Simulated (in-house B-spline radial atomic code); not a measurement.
# Fe: ionisation energy by several methods

Aim: the ionisation energy of Fe by several methods, each as the difference of two self-consistent energies (Fe and the next ion, [Ar] 3d6 4s1).

The numbers are computed with in-house B-spline radial atomic code version 1 (non-relativistic, several functionals, spin-polarised, exact exchange averaged over the configuration; spherical all-electron atom at the radial basis limit), except any that are marked as measured or tabulated.

**1. Starting point**

* element: iron (Z = 26)
* charge: 0
* electrons: 26
* configuration: [Ar] 3d6 4s2
* nucleus: point

Outer shells as boxes (Hund's rule):

[Ar] 3d6 4s2
```
[Ar] core
3d [↑↓][↑ ][↑ ][↑ ][↑ ]
4s [↑↓]
```

Where spins are not typed, each open shell is filled with up spins first.

**2. CAM-B3LYP, a range-separated hybrid**

Input settings:

```ini
Z = 26
electrons = 26.0
configuration = [Ar] 3d6 4s2
hamiltonian = nr
method = camb3lyp
spin_polarised = True
exact_exchange = averaged over the configuration
```

On the command line:

```bash
$ python run_scf.py task.json out
```

One command runs all members of the session, one after another, from task.json.

**3. B3LYP, a global hybrid**

Settings: those of step 2 with these lines changed.

```diff
@@ -4,3 +4,3 @@
 hamiltonian = nr
-method = camb3lyp
+method = b3lyp
 spin_polarised = True
```

**4. M06-2X, a global hybrid**

Settings: those of step 3 with these lines changed.

```diff
@@ -4,3 +4,3 @@
 hamiltonian = nr
-method = b3lyp
+method = m062x
 spin_polarised = True
```

**5. BHandHLYP, a global hybrid**

Settings: those of step 4 with these lines changed.

```diff
@@ -4,3 +4,3 @@
 hamiltonian = nr
-method = m062x
+method = bhandhlyp
 spin_polarised = True
```

**6. r2SCAN0, a global hybrid**

Settings: those of step 5 with these lines changed.

```diff
@@ -4,3 +4,3 @@
 hamiltonian = nr
-method = bhandhlyp
+method = r2scan0
 spin_polarised = True
```

**7. B97-1, a global hybrid**

Settings: those of step 6 with these lines changed.

```diff
@@ -4,3 +4,3 @@
 hamiltonian = nr
-method = r2scan0
+method = b97_1
 spin_polarised = True
```

Q: The tabulated ionisation energy is 7.90247 ± 1.2e-06 eV (measured; NIST Atomic Spectra Database). What does each method give, and which comes nearest?

As calculated:

| method | rung | total energy (hartree) | ΔSCF (eV) | −ε highest (eV) | ΔSCF less tabulated (eV) |
| --- | --- | --- | --- | --- | --- |
| B3LYP | global hybrid | -1263.7252 | 7.940 | 5.438 (4s down) | +0.037 |
| M06-2X | global hybrid | -1263.6858 | 7.974 | 6.192 (4s down) | +0.072 |
| BHandHLYP | global hybrid | -1263.6701 | 7.636 | 6.082 (4s down) | -0.266 |
| r2SCAN0 | global hybrid | -1263.6182 | 7.474 | 5.575 (4s down) | -0.428 |
| B97-1 | global hybrid | -1263.5964 | 8.044 | 5.362 (4s down) | +0.141 |
| CAM-B3LYP | range-separated hybrid | -1263.7606 | 7.868 | 6.615 (4s down) | -0.034 |

**Reading.** Against the tabulated ionisation energy, 7.90247 ± 1.2e-06 eV (measured; NIST Atomic Spectra Database), the best here is CAM-B3LYP (-0.034 eV) and the worst r2SCAN0 (-0.428 eV, or 5.4 %). These runs lack relativity altogether, which can outweigh the gaps between the methods, so the nearest may be so by luck. Open shells are averaged (over orientations, and over spins where the run is restricted), while tables refer to the lowest levels.

**Sources of the measured values.**

From NIST Atomic Spectra Database: ionisation energy of Fe 7.90247 eV.

Run times: 6 timed runs behind this took 0.32 to 1.3 s of wall time each (median 0.42 s), on one thread (processor not recorded).
